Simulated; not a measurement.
# Na3HSe (Pm-3m): the volume at zero pressure

Aim: the volume at which the pressure of Na3HSe (Pm-3m) vanishes.

Program: an electronic-structure code. Level of theory: DFT PBE, scalar-relativistic, plane waves, PAW. These are calculated values, not measurements.

## 1. The structure to begin with

The structure is cubic, space group Pm-3m (No. 221). The conventional cell has a = 4.559 Å, b = 4.559 Å, c = 4.559 Å, α = 90.00°, β = 90.00°, γ = 90.00°. Na (site symmetry 4/mmm) has 2 H at 2.28 Å and 8 Na at 3.22 Å and 4 Se at 3.22 Å as nearest neighbours. H (site symmetry m-3m) is surrounded by 6 Na at 2.28 Å. Se (site symmetry m-3m) is surrounded by 12 Na at 3.22 Å.

Coordinates:

```
Na H Se
1.0
     4.55901    0.00000    0.00000
     0.00000    4.55901    0.00000
     0.00000    0.00000    4.55901
Na H Se
3 1 1
Direct
  0.00000 0.50000 0.50000
  0.50000 0.00000 0.50000
  0.50000 0.50000 0.00000
  0.50000 0.50000 0.50000
  0.00000 0.00000 0.00000
```

## 2. First run, at the start cell

The input, input.yaml:

```yaml
crystal:
  lattice:
    - [4.55901, 0.0, 0.0]
    - [0.0, 4.55901, 0.0]
    - [0.0, 0.0, 4.55901]
  atoms:
    - { symbol: Na, position: [0.0, 0.5, 0.5] }
    - { symbol: Na, position: [0.5, 0.0, 0.5] }
    - { symbol: Na, position: [0.5, 0.5, 0.0] }
    - { symbol: H, position: [0.5, 0.5, 0.5] }
    - { symbol: Se, position: [0.0, 0.0, 0.0] }
basis:
  ecutwfc: 420
  ecutrho_ratio: 4
kpoints:
  mp_grid: { grid: [6, 6, 6] }
hamiltonian:
  xc: pbe
scf:
  occupations: { method: gaussian, width: 0.05 }
output:
  forces: true
  stress: true
  eigenvalues: true
```

Run with:

```
dft run input.yaml --threads 1 --pin off --max-ram 2560MiB --backend cpu --events-out ev --progress --plain --runs-dir out
```

After this run come: Volume adjusted, run 2; Next volume, run 3.

Q: Predict the outcome of this session. Wanted: volume; pressure; conventional cell; gap on the mesh.

As calculated:

| quantity | value |
| --- | --- |
| volume | 18.814 Å³/atom |
| pressure | 0.00 GPa |
| conventional cell | a = 4.548 Å, b = 4.548 Å, c = 4.548 Å, α = 90.00°, β = 90.00°, γ = 90.00° |
| gap on the mesh | 2.78 eV |

What this shows: The volume went from 18.95 to 18.81 Å³/atom (-0.7 %), where 0.00 GPa is left. Measured lattice constant a of Na3HSe: 4.55901 Å (300 K; powder; “Hydride-based antiperovskites with soft anionic sublattices as fast alkali ionic conductors”, 2021, pmc:7794446). This calculation gives 4.548 Å (-0.2 %). The calculation has no thermal expansion or zero-point motion.

These are semilocal Kohn-Sham gaps, which aren't the measured quantity. Such gaps usually fall short of the measured ones.

**Sources of the measured values.**

From “Hydride-based antiperovskites with soft anionic sublattices as fast alkali ionic conductors”, 2021, pmc:7794446, for a powder of Na3HSe at 300 K: lattice constant a 4.55901 ± 0.00007 Å.

Run times: 3 timed runs behind this (PBE single point; inputs of 5 atoms) took 1.2 s of wall time each, on one thread of Intel Xeon 6975P-C (Granite Rapids). The hosts were shared with other jobs. The program was a development build.
